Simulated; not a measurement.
# NaB2N2: a trial structure relaxed, part 3 of 3

The task: take a trial cell of NaB2N2 to zero force and stress.

DFT PBE, scalar-relativistic, plane waves, PAW. The steps go on from the part before.

## (5) Spin check on a coarse mesh

File input.yaml:

```yaml
crystal:
  lattice:
    - [3.4823677213, 0.0, 0.0]
    - [0.0, 3.7680231624, 0.0]
    - [0.0, 0.0, 4.2506659082]
  atoms:
    - { symbol: Na, position: [0.0, 0.5, 0.5] }
    - { symbol: B, position: [0.5, 0.2827603294, 0.0] }
    - { symbol: B, position: [0.5, 0.7172396706, 0.0] }
    - { symbol: "N", position: [0.8036489411, 0.0, 0.0], spin: 1.0 }
    - { symbol: "N", position: [0.1963510589, 0.0, 0.0], spin: 1.0 }
basis:
  ecutwfc: 420
kpoints:
  mp_grid: { grid: [6, 4, 4] }
hamiltonian:
  xc: pbe
scf:
  occupations: { method: gaussian, width: 0.1 }
  lower_state_search: "off"
output:
  forces: true
  stress: true
  eigenvalues: true
  populations: true
magnetization:
  spin_polarized: true
```

On the command line:

```
> dft run input.yaml --threads 1 --pin off --max-ram 2560MiB --backend cpu --events-out ev --progress --plain --runs-dir out
```

Standard output (excerpt; [...] marks lines left out):

```text
[...]
SCF converged after 19 iterations
Magnetization: 0.0000 μB (12.5000 up, 12.5000 down)
Absolute magnetization: 0.0000 μB (∫|ρ↑−ρ↓|, with the PAW one-centre terms)
Spin contamination: 0.0000 ħ² per cell (⟨S²⟩ above its minimum at these occupations)
[...]
  k-point 0 ↑: bands = ["-46.3016", "-18.2446", "-18.2286", "-18.1736", "-15.0001", "-6.2926", "-6.0298", "-2.3905", "-1.0495", "-0.6897", "2.7330", "6.8766", "7.7384", "8.0956", "11.1143", "11.5936", "13.6873", "14.4747", "16.3277"]
[...]
--- Löwdin populations: 5 sites ---
  site symbol       q [e]    m [muB]
     0     Na      8.1707     0.0000
     1      B      3.1594    -0.0000
     2      B      3.1594    -0.0000
     3      N      5.1986     0.0000
     4      N      5.1986     0.0000
  spilling = 0.004529 (of n_electrons = 25.000000)
```

Wall time 16 s (1 thread of AMD EPYC (Zen 3), shared host); peak memory 0.37 GiB.

Per atom:

```
atom  Löwdin electrons
 Na1              8.17
  B2              3.16
  B3              3.16
  N4              5.20
  N5              5.20
```

The same cell is solved with trial moments on N. The largest site moment that stays is 0.00 μB and the cell's total 0.00 μB. The workflow keeps spin only above 0.25 μB on a site, so the next run goes without spin.

## (6) Full relaxation

The end of the coarse run is made exact in the group found at a tolerance of 0.06 Å and reduced to its primitive cell.

File input.yaml:

```yaml
crystal:
  lattice:
    - [3.4823677213, 0.0, 0.0]
    - [0.0, 3.7680231624, 0.0]
    - [0.0, 0.0, 4.2506659082]
  atoms:
    - { symbol: Na, position: [0.0, 0.5, 0.5] }
    - { symbol: B, position: [0.5, 0.2827603294, 0.0] }
    - { symbol: B, position: [0.5, 0.7172396706, 0.0] }
    - { symbol: "N", position: [0.8036489411, 0.0, 0.0] }
    - { symbol: "N", position: [0.1963510589, 0.0, 0.0] }
basis:
  ecutwfc: 420
kpoints:
  mp_grid: { grid: [12, 10, 10] }
hamiltonian:
  xc: pbe
scf:
  occupations: { method: gaussian, width: 0.1 }
output:
  forces: true
  stress: true
  eigenvalues: true
relax:
  adjacent_minimum: "off"
  f_tol: 0.01
  max_steps: 80
  cell: { stress_tol: 0.05 }
```

On the command line:

```
> dft run input.yaml --threads 1 --pin off --max-ram 2560MiB --backend cpu --events-out ev --progress --plain --runs-dir out
```

Standard output:

```text
Warning: RAYON_NUM_THREADS=1 ignored (pool sized by the plan → 1); use --threads N
Engine: dft, x86_64-unknown-linux-gnu
Pseudopotentials: kind: paw
Pseudopotential: Na, paw, valence charge 9, recommended cutoff 420 eV (normal), Na.paw
Pseudopotential: B, paw, valence charge 3, recommended cutoff 420 eV (normal), B.paw
Pseudopotential: N, paw, valence charge 5, recommended cutoff 420 eV (normal), N.paw
Functional definition: PBE
  parameter kappa = 0.804
  parameter beta = 0.06672455060314922
  exchange = pbe_x(kappa = kappa, mu = beta*pi^2/3)
  correlation = pbe_c(beta = beta)
Crystal: 5 atoms, lattice volume = 55.776 Å³
Basis set: ecut = 420 eV, 1097 PW (Γ), exchange–correlation on 48×54×60 points (8 copies of the dense FFT grid, shifted against one another)
Bands: 18, of which v1, the nominal top of the filled ones, is band 13 counted from 1 (12 counted from 0)
Symmetry: 8 space group operations
Space group: Pmmm (ITA 47), of the structure as read, at distance tolerance 3.8e-5 Å
k-points: 252 of 1200
Non-local potential: Na, projectors of the file, l = 0: 3, l = 1: 2, l = 2: 1
Non-local potential: B, projectors of the file, l = 0: 2, l = 1: 2, l = 2: 1
Non-local potential: N, projectors of the file, l = 0: 2, l = 1: 2, l = 2: 1
PAW form: soft (Blöchl's): semilocal exchange-correlation on the pseudo side does not see the compensation charge
PAW one-centre angular grid: Na, 110 points (default); XC on 64 Gauss nodes
PAW one-centre angular grid: B, 110 points (default); XC on 64 Gauss nodes
PAW one-centre angular grid: N, 110 points (default); XC on 64 Gauss nodes
Initial density: superposition of atomic densities (neutral atoms: chi_scale 0, normalization atom), corrected by the library's trained network
Initial wavefunctions: pseudopotential atomic-orbital guess
Functional: x = pbe(κ = 0.804, μ = 0.2195149727645171), c = pbe(β = 0.06672455060314922)
SCF iter   1: F=—  HF=-2566.887495 eV  |F-HF|=—  |Δ(HF+E_count)|=         —  Δρ=1.92e-2  dr2=3.06e-1  ethr=1.77e-3  ⟨swp⟩=5.8  Hψ=23058  notcnv=0
preconditioner: auto → Kerker (q_TF=auto, 2.387 Å⁻¹)  [metal: Δε(μ)=0.030 eV  Ē_g=12.738 eV  σ=0.100 eV  W_gap=0.17  n_scr=14 (ndim 8)  ℏωp=19.3 eV  f_vac=0.053  D(μ)=0.65/eV (n_scr^D=0)]
SCF iter   2: F=—  HF=-2566.820016 eV  |F-HF|=—  |Δ(HF+E_count)|=   6.75e-2  Δρ=6.34e-3  dr2=3.18e-2  ethr=1.22e-3  ⟨swp⟩=2.1  Hψ=7663  notcnv=0  defer=278
preconditioner: auto → LDOS  [metal: Δε(μ)=0.014 eV  Ē_g=12.648 eV  σ=0.100 eV  W_gap=0.08  n_scr=14 (ndim 8)  ℏωp=19.3 eV  f_vac=0.059  D(μ)=0.76/eV (n_scr^D=2)  β→1.0]
SCF iter   3: F=—  HF=-2566.817556 eV  |F-HF|=—  |Δ(HF+E_count)|=   2.46e-3  Δρ=1.57e-3  dr2=1.01e-3  ethr=1.27e-4  ⟨swp⟩=2.3  Hψ=6918  notcnv=0  defer=290
SCF iter   4: F=—  HF=-2566.818152 eV  |F-HF|=—  |Δ(HF+E_count)|=   5.96e-4  Δρ=5.00e-4  dr2=1.17e-4  ethr=4.04e-6  ⟨swp⟩=2.2  Hψ=7598  notcnv=0  defer=288
SCF iter   5: F=—  HF=-2566.818179 eV  |F-HF|=—  |Δ(HF+E_count)|=   2.69e-5  Δρ=1.48e-4  dr2=7.35e-6  ethr=4.67e-7  ⟨swp⟩=2.0  Hψ=7308  notcnv=0  defer=288
SCF iter   6: F=—  HF=-2566.818190 eV  |F-HF|=—  |Δ(HF+E_count)|=   1.13e-5  Δρ=2.95e-5  dr2=3.35e-7  ethr=2.94e-8  ⟨swp⟩=2.0  Hψ=7549  notcnv=0  defer=290
SCF iter   7: F=-2566.818190 eV  HF=-2566.818190 eV  |F-HF|=2.80e-10  |Δ(HF+E_count)|=   2.67e-7  Δρ=5.86e-6  dr2=1.22e-8  ethr=4.00e-10  ⟨swp⟩=9.9  Hψ=20946  notcnv=0
SCF 1 converged in 7 iterations: F = -2566.818190 eV  dr2 = 1.22e-8
relax step   1: F+E_penalty+E_count = -2566.81819028 eV  Δ(F+E_penalty+E_count) = +0.000e0 eV  max|allowed force component| = 1.229e-1 eV/Å  Δτ_max = 0.0000 Å  P = +0.179 GPa  Ω = 55.776 Å³  (7 SCF iters, dr2 threshold 1.00e-7 eV, accepted)
Crystal: 5 atoms, lattice volume = 55.712 Å³
Initial density: handed on by an earlier stage of this run
Initial wavefunctions: those handed on with the density
iter 1 solved again at ethr=2.36e-7 eV; its pass at ethr=3.10e-3 eV (dr2=5.90e-5 eV) is discarded
SCF iter   1: F=—  HF=-2566.818717 eV  |F-HF|=—  |Δ(HF+E_count)|=         —  Δρ=3.82e-4  dr2=7.00e-5  ethr=2.36e-7  ⟨swp⟩=2.1  Hψ=27621  notcnv=0
preconditioner: auto → LDOS  [metal: Δε(μ)=0.010 eV  Ē_g=12.636 eV  σ=0.100 eV  W_gap=0.06  n_scr=14 (ndim 8)  ℏωp=19.3 eV  f_vac=0.071  D(μ)=0.96/eV (n_scr^D=4)  β→1.0]
SCF iter   2: F=—  HF=-2566.818721 eV  |F-HF|=—  |Δ(HF+E_count)|=   3.87e-6  Δρ=2.33e-4  dr2=3.58e-5  ethr=2.36e-7  ⟨swp⟩=2.0  Hψ=6681  notcnv=0
SCF iter   3: F=-2566.818714 eV  HF=-2566.818714 eV  |F-HF|=2.22e-8  |Δ(HF+E_count)|=   7.42e-6  Δρ=2.09e-5  dr2=2.12e-7  ethr=2.00e-9  ⟨swp⟩=4.9  Hψ=22474  notcnv=0
SCF 2 converged in 3 iterations: F = -2566.818714 eV  dr2 = 2.12e-7
relax step   2: F+E_penalty+E_count = -2566.81871356 eV  Δ(F+E_penalty+E_count) = -5.233e-4 eV  max|allowed force component| = 5.892e-2 eV/Å  Δτ_max = 0.0009 Å  P = +0.101 GPa  Ω = 55.712 Å³  energy of the carried Pulay correction = +1.615e-4 eV  (3 SCF iters, dr2 threshold 5.00e-7 eV, accepted)
Crystal: 5 atoms, lattice volume = 55.671 Å³
Basis set: ecut = 420 eV, 1093 PW (Γ), exchange–correlation on 48×54×60 points (8 copies of the dense FFT grid, shifted against one another)
iter 1 solved again at ethr=1.93e-7 eV; its pass at ethr=3.10e-3 eV (dr2=4.83e-5 eV) is discarded
SCF iter   1: F=—  HF=-2566.818930 eV  |F-HF|=—  |Δ(HF+E_count)|=         —  Δρ=3.74e-4  dr2=5.70e-5  ethr=1.93e-7  ⟨swp⟩=2.1  Hψ=27606  notcnv=0
preconditioner: auto → LDOS  [metal: Δε(μ)=0.010 eV  Ē_g=12.631 eV  σ=0.100 eV  W_gap=0.06  n_scr=14 (ndim 8)  ℏωp=19.3 eV  f_vac=0.071  D(μ)=0.95/eV (n_scr^D=4)  β→1.0]
SCF iter   2: F=—  HF=-2566.818938 eV  |F-HF|=—  |Δ(HF+E_count)|=   8.32e-6  Δρ=2.29e-4  dr2=3.26e-5  ethr=1.93e-7  ⟨swp⟩=2.0  Hψ=6689  notcnv=0
SCF iter   3: F=-2566.818932 eV  HF=-2566.818932 eV  |F-HF|=2.53e-8  |Δ(HF+E_count)|=   6.75e-6  Δρ=2.17e-5  dr2=2.54e-7  ethr=1.24e-9  ⟨swp⟩=5.0  Hψ=22769  notcnv=0
SCF 3 converged in 3 iterations: F = -2566.818932 eV  dr2 = 2.54e-7
relax step   3: F+E_penalty+E_count = -2566.81893166 eV  Δ(F+E_penalty+E_count) = -2.181e-4 eV  max|allowed force component| = 1.634e-4 eV/Å  Δτ_max = 0.0008 Å  P = -0.000 GPa  Ω = 55.671 Å³  energy of the carried Pulay correction = +2.675e-4 eV  (3 SCF iters, dr2 threshold 3.10e-7 eV, accepted)
Initial wavefunctions: pseudopotential atomic-orbital guess (no wavefunctions were taken with the density)
iter 1 solved again at ethr=2.87e-8 eV; its pass at ethr=3.10e-3 eV (dr2=7.18e-6 eV) is discarded
SCF iter   1: F=—  HF=-2566.818559 eV  |F-HF|=—  |Δ(HF+E_count)|=         —  Δρ=3.07e-5  dr2=2.68e-7  ethr=2.87e-8  ⟨swp⟩=3.6  Hψ=36428  notcnv=0
preconditioner: auto → LDOS  [metal: Δε(μ)=0.010 eV  Ē_g=12.632 eV  σ=0.100 eV  W_gap=0.06  n_scr=14 (ndim 8)  ℏωp=19.3 eV  f_vac=0.072  D(μ)=0.95/eV (n_scr^D=4)  β→1.0]
SCF iter   2: F=—  HF=-2566.818571 eV  |F-HF|=—  |Δ(HF+E_count)|=   1.24e-5  Δρ=1.07e-5  dr2=7.49e-8  ethr=1.07e-9  ⟨swp⟩=2.0  Hψ=7038  notcnv=0
SCF iter   3: F=—  HF=-2566.818571 eV  |F-HF|=—  |Δ(HF+E_count)|=   5.05e-9  Δρ=5.34e-6  dr2=1.38e-8  ethr=3.00e-10  ⟨swp⟩=2.0  Hψ=6357  notcnv=0
SCF iter   4: F=—  HF=-2566.818571 eV  |F-HF|=—  |Δ(HF+E_count)|=  1.78e-10  Δρ=4.35e-7  dr2=6.99e-11  ethr=5.52e-11  ⟨swp⟩=2.0  Hψ=6292  notcnv=0
SCF iter   5: F=-2566.818571 eV  HF=-2566.818571 eV  |F-HF|=8.64e-12  |Δ(HF+E_count)|=  7.14e-11  Δρ=1.49e-7  dr2=1.54e-11  ethr=1.00e-12  ⟨swp⟩=5.7  Hψ=17339  notcnv=0
SCF 4 converged in 5 iterations: F = -2566.818571 eV  dr2 = 1.54e-11
relax step   4: F+E_penalty+E_count = -2566.81857089 eV  Δ(F+E_penalty+E_count) = +3.608e-4 eV  max|allowed force component| = 4.248e-4 eV/Å  Δτ_max = 0.0000 Å  P = -0.009 GPa  Ω = 55.671 Å³  stress off target by 8.35e-2 GPa  SCF on the basis re-selected at this cell (its energy is not comparable with the rows above)  (5 SCF iters)
basis re-selected at this cell: Δ(F+E_penalty+E_count) = +3.608e-4 eV, ΔP = -0.009 GPa vs the last step (what re-selecting the basis moved, of the pressure what is left beyond the Pulay correction that the steps carried, after the strain that the cell walked since its last selection, with what the two solves' SCF thresholds leave and, on support functions, any second-order correction that the steps lacked; it is no measure of the basis error at this ecutwfc). This SCF's stress stands 8.35e-2 GPa from its target on what of the cell is left free (relax.cell.stress_tol is 5.00e-2 GPa) and its largest allowed force component is 4.25e-4 eV/Å (relax.f_tol is 1.00e-2 eV/Å): not within both, so this SCF does not close the relaxation
Crystal: 5 atoms, lattice volume = 55.716 Å³
iter 1 solved again at ethr=9.32e-9 eV; its pass at ethr=3.10e-3 eV (dr2=2.33e-6 eV) is discarded
SCF iter   1: F=—  HF=-2566.818424 eV  |F-HF|=—  |Δ(HF+E_count)|=         —  Δρ=9.35e-5  dr2=2.52e-6  ethr=9.32e-9  ⟨swp⟩=3.0  Hψ=28897  notcnv=0
preconditioner: auto → LDOS  [metal: Δε(μ)=0.010 eV  Ē_g=12.630 eV  σ=0.100 eV  W_gap=0.06  n_scr=14 (ndim 8)  ℏωp=19.3 eV  f_vac=0.072  D(μ)=0.95/eV (n_scr^D=4)  β→1.0]
SCF iter   2: F=—  HF=-2566.818438 eV  |F-HF|=—  |Δ(HF+E_count)|=   1.38e-5  Δρ=4.02e-5  dr2=1.08e-6  ethr=9.32e-9  ⟨swp⟩=2.0  Hψ=7442  notcnv=0
SCF iter   3: F=—  HF=-2566.818438 eV  |F-HF|=—  |Δ(HF+E_count)|=   2.64e-7  Δρ=1.02e-5  dr2=3.70e-8  ethr=4.34e-9  ⟨swp⟩=2.6  Hψ=7669  notcnv=0
SCF iter   4: F=-2566.818438 eV  HF=-2566.818438 eV  |F-HF|=3.96e-10  |Δ(HF+E_count)|=   1.54e-8  Δρ=1.63e-6  dr2=1.09e-9  ethr=6.97e-11  ⟨swp⟩=5.0  Hψ=17286  notcnv=0
SCF 5 converged in 4 iterations: F = -2566.818438 eV  dr2 = 1.09e-9
relax step   5: F+E_penalty+E_count = -2566.81843753 eV  Δ(F+E_penalty+E_count) = +1.334e-4 eV  max|allowed force component| = 2.737e-3 eV/Å  Δτ_max = 0.0000 Å  P = +0.008 GPa  Ω = 55.716 Å³  energy of the carried Pulay correction = -1.456e-4 eV  (4 SCF iters, dr2 threshold 1.74e-8 eV, accepted)
iter 1 solved again at ethr=3.09e-8 eV; its pass at ethr=3.10e-3 eV (dr2=7.72e-6 eV) is discarded
SCF iter   1: F=—  HF=-2566.818536 eV  |F-HF|=—  |Δ(HF+E_count)|=         —  Δρ=4.16e-5  dr2=2.47e-8  ethr=3.09e-8  ⟨swp⟩=3.7  Hψ=36403  notcnv=0
SCF iter   2: F=—  HF=-2566.818570 eV  |F-HF|=—  |Δ(HF+E_count)|=   3.34e-5  Δρ=2.93e-6  dr2=3.06e-9  ethr=9.88e-11  ⟨swp⟩=2.3  Hψ=7848  notcnv=0
SCF iter   3: F=—  HF=-2566.818570 eV  |F-HF|=—  |Δ(HF+E_count)|=  6.41e-10  Δρ=9.68e-7  dr2=4.19e-10  ethr=1.23e-11  ⟨swp⟩=2.0  Hψ=6651  notcnv=0
SCF iter   4: F=-2566.818570 eV  HF=-2566.818570 eV  |F-HF|=2.36e-11  |Δ(HF+E_count)|=  7.03e-10  Δρ=1.56e-7  dr2=8.60e-12  ethr=1.00e-12  ⟨swp⟩=4.2  Hψ=19918  notcnv=0
SCF 6 converged in 4 iterations: F = -2566.818570 eV  dr2 = 8.60e-12
relax step   6: F+E_penalty+E_count = -2566.81856994 eV  Δ(F+E_penalty+E_count) = -1.324e-4 eV  max|allowed force component| = 2.741e-3 eV/Å  Δτ_max = 0.0000 Å  P = +0.010 GPa  Ω = 55.716 Å³  stress off target by 3.02e-2 GPa  SCF on the basis re-selected at this cell (its energy is not comparable with the rows above)  (4 SCF iters)
basis re-selected at this cell: Δ(F+E_penalty+E_count) = -1.324e-4 eV, ΔP = +0.002 GPa vs the last step (what re-selecting the basis moved, of the pressure what is left beyond the Pulay correction that the steps carried, after the strain that the cell walked since its last selection, with what the two solves' SCF thresholds leave and, on support functions, any second-order correction that the steps lacked; it is no measure of the basis error at this ecutwfc). This SCF's stress stands 3.02e-2 GPa from its target on what of the cell is left free (relax.cell.stress_tol is 5.00e-2 GPa) and its largest allowed force component is 2.74e-3 eV/Å (relax.f_tol is 1.00e-2 eV/Å): within both
SCF converged after 4 iterations
Free energy (F): -2566.818570 eV
Harris-Foulkes:  -2566.818570 eV  (|F-HF|=2.36e-11)
Internal energy: -2566.813803 eV  (E = F + TS)
E sigma→0 (E₀):  -2566.816186 eV
Entropy (-TS):   -0.004767 eV (-0.953 meV/atom)
Fermi energy:    6.934433 eV
--- Per-component energies (eV) ---
  E_band       = -241.102984
  E_kinetic    = 485.562872
  E_local      = -1923.547781  (includes V_loc(G=0)·N_el)
  E_nonlocal   = 229.457565
  E_hartree    = 664.868982
  E_xc         = -222.611598
  E_vxc        = -277.991537  (∫ρ·V_xc dr)
  E_paw        = -675.776807  (= ΣΔE_a)
  E_vpaw       = -84.322149  (= ΣTr[D̂ρ^β])
  E_aug_tail   = 0.000142  (compensation charges beyond the density's cutoff)
  E_ewald      = -1124.767178
  E_smearing   = -0.004767  (= −TS)
  E_closure    = -0.000000  (closes the sum)
  Σ components = -2566.818570   (vs F -2566.818570, Δ=0.00e0)
--- Forces (eV/Å), atoms counted from 1 ---
  atom   1  Na     0.00000000     0.00000000     0.00000000
  atom   2  B      0.00000000     0.00271088     0.00000000
  atom   3  B      0.00000000    -0.00271088    -0.00000000
  atom   4  N      0.00274059    -0.00000000    -0.00000000
  atom   5  N     -0.00274059     0.00000000     0.00000000
  max |Σ_I F_I| component: 1.43e-17 eV/Å
--- Stress (GPa, compression-positive) ---
       -0.004727      -0.000000       0.000000
       -0.000000       0.030212      -0.000000
        0.000000      -0.000000       0.005208
  P = ⅓ Tr σ = 0.0102 GPa (0.102 kbar)
--- Band table (eV; the first three rows and the last of 252) ---
  k-point 0: bands = ["-46.3129", "-18.2560", "-18.2391", "-18.1841", "-14.9704", "-6.2606", "-6.0294", "-2.3628", "-1.0272", "-0.6661", "2.7446", "6.8575", "7.7654", "8.1136", "11.1625", "11.5826", "13.7135", "14.4763"]
  k-point 1: bands = ["-46.3128", "-18.2559", "-18.2412", "-18.1840", "-14.9654", "-6.2585", "-6.0285", "-2.3612", "-1.1192", "-0.6122", "2.7460", "6.8397", "7.4550", "8.5662", "11.0415", "11.5873", "13.8289", "14.5550"]
  k-point 2: bands = ["-46.3128", "-18.2556", "-18.2466", "-18.1837", "-14.9524", "-6.2533", "-6.0260", "-2.3569", "-1.3066", "-0.5210", "2.7494", "6.7937", "7.0959", "9.3488", "10.7707", "11.5994", "14.0745", "14.7510"]
  k-point 251: bands = ["-46.3105", "-18.2684", "-18.2388", "-18.2211", "-13.6440", "-11.1471", "-2.4470", "-2.4324", "0.2920", "0.9215", "2.3529", "4.4370", "5.2589", "11.5222", "11.6868", "11.9028", "13.5352", "14.4045"]
--- Relaxed structure (4 steps of the walk, 4 accepted, 2 SCFs on fresh bases) ---
  F+E_penalty+E_count = -2566.81856994 eV   max|allowed force component| = 2.741e-3 eV/Å   (the final SCF, on the basis selected at the relaxed cell)
  cell:  # Å, volume = 55.7161 Å³
    - [3.486467966373033, 0.0, 0.0]
    - [0.0, 3.7657889413346295, 0.0]
    - [0.0, 0.0, 4.243644712561735]
  atoms:
    - { symbol: Na, position: [1.945878241573168e-22, 0.49999999999999994, 0.5] }
    - { symbol: B, position: [0.5, 0.2832151856148764, 0.0] }
    - { symbol: B, position: [0.5, 0.7167848143851234, 0.0] }
    - { symbol: N, position: [0.8034621093464475, 0.0, 0.0] }
    - { symbol: N, position: [0.19653789065355257, 0.0, 0.0] }
```

Run time: 2.6 min. Hardware: 1 thread of AMD EPYC (Zen 3), shared host; peak memory 0.52 GiB.

Relaxation path:

| step | energy from step 1 (eV/cell) | largest force component (eV/Å) | pressure (GPa) | volume (Å³) |
| --- | --- | --- | --- | --- |
| 1 | 0.0000 | 0.1229 | 0.18 | 55.78 |
| 2 | -0.0005 | 0.0589 | 0.10 | 55.71 |
| 3 | -0.0007 | 0.0002 | 0.00 | 55.67 |
| 4 | -0.0004 | 0.0004 | -0.01 | 55.67 |
| 5 | -0.0002 | 0.0027 | 0.01 | 55.72 |
| 6 | -0.0004 | 0.0027 | 0.01 | 55.72 |

Step 1 is the start. Steps 4, 6 each repeat the geometry before them on a plane-wave basis chosen anew, so the energy can jump there without any move.

|  | before | after | change |
| --- | --- | --- | --- |
| a (Å) | 3.482 | 3.486 | +0.1 % |
| b (Å) | 3.768 | 3.766 | -0.1 % |
| c (Å) | 4.251 | 4.244 | -0.2 % |
| volume (Å³/atom) | 11.16 | 11.14 | -0.1 % |
| shortest distance (Å) | 1.368 | 1.370 | +0.2 % |
| space group (0.01 Å) | Pmmm | Pmmm | same |

The run keeps the 8 symmetry operations of the start, so it could not have lowered the symmetry.

## (7) The same system, input altered

File input.yaml:

```yaml
crystal:
  lattice:
    - [3.4864679664, 0.0, 0.0]
    - [0.0, 3.7657889413, 0.0]
    - [0.0, 0.0, 4.2436447126]
  atoms:
    - { symbol: Na, position: [0.0, 0.5, 0.5] }
    - { symbol: B, position: [0.5, 0.2832151856, 0.0] }
    - { symbol: B, position: [0.5, 0.7167848144, 0.0] }
    - { symbol: "N", position: [0.8034621093, 0.0, 0.0] }
    - { symbol: "N", position: [0.1965378907, 0.0, 0.0] }
basis:
  ecutwfc: 420
kpoints:
  mp_grid: { grid: [12, 10, 10] }
hamiltonian:
  xc: pbe
scf:
  occupations: { method: gaussian, width: 0.1 }
  mixing_beta: 0.3
  max_iter: 80
output:
  forces: true
  eigenvalues: true
  stress: true
```

On the command line:

```
> dft run input.yaml --threads 1 --pin off --max-ram 2560MiB --backend cpu --events-out ev --progress --plain --runs-dir out
```

Standard output:

```text
Error: YAML parse error: error: line 20 column 3: unknown field `mixing_beta`, expected one of max_iter, algorithm, n_extra_bands, self_checks, convergence, lower_state_search, omitted_lower_state_checks, lower_solution_reach, mixing, occupations, eigensolver, initial_density, exx
  --> <input>:20:3
   |
18 | scf:
19 |   occupations: { method: gaussian, width: 0.1 }
20 |   mixing_beta: 0.3
   |   ^ unknown field `mixing_beta`, expected one of max_iter, algorithm, n_extra_bands, self_checks, convergence, lower_state_search, omitted_lower_state_checks, lower_solution_reach, mixing, occupations, eigensolver, initial_density, exx
21 |   max_iter: 80
22 | output:
   |
```

Wall time 0.06 s (1 thread of AMD EPYC (Zen 3), shared host); peak memory 0.027 GiB.

## (8) What went wrong

The run ended at the input check. It says: «line 20 column 3: unknown field `mixing_beta`, expected one of max_iter, algorithm, n_extra_bands, self_checks, convergence, ...»

The suspect setting: scf.mixing_beta is 0.3. The key belongs to a different code's input format, or to another block.

Remedy: delete scf.mixing_beta.

## (9) What came out

This closing draws on all 3 parts. Changes of volume or cell count from the first structure of part 1.

| quantity | value |
| --- | --- |
| symmetry at the end (tolerance 0.05 Å) | space group Pmmm (No. 47) |
| conventional cell | a = 3.486 Å, b = 3.766 Å, c = 4.244 Å, α = 90.00°, β = 90.00°, γ = 90.00° |
| volume | 11.14 Å³/atom |
| energy over the elements (uncorrected; H, N, O, F and Cl as molecules) | -0.11 eV/atom |
| gap on the mesh | none (metal) |

The symmetry goes from space group Pmm2 (No. 25) to space group Pmmm (No. 47), and the volume per atom grows by 58.4 % from the first guess. A negative formation energy is needed for stability but isn't enough; other structures and compounds were not set against it here. No finished test with a distortion of lower symmetry is shown, so the end may be a saddle point. A spin-polarised run here lost its starting moments, which speaks against magnetism, though one start doesn't rule it out. Other magnetic orders were not searched.
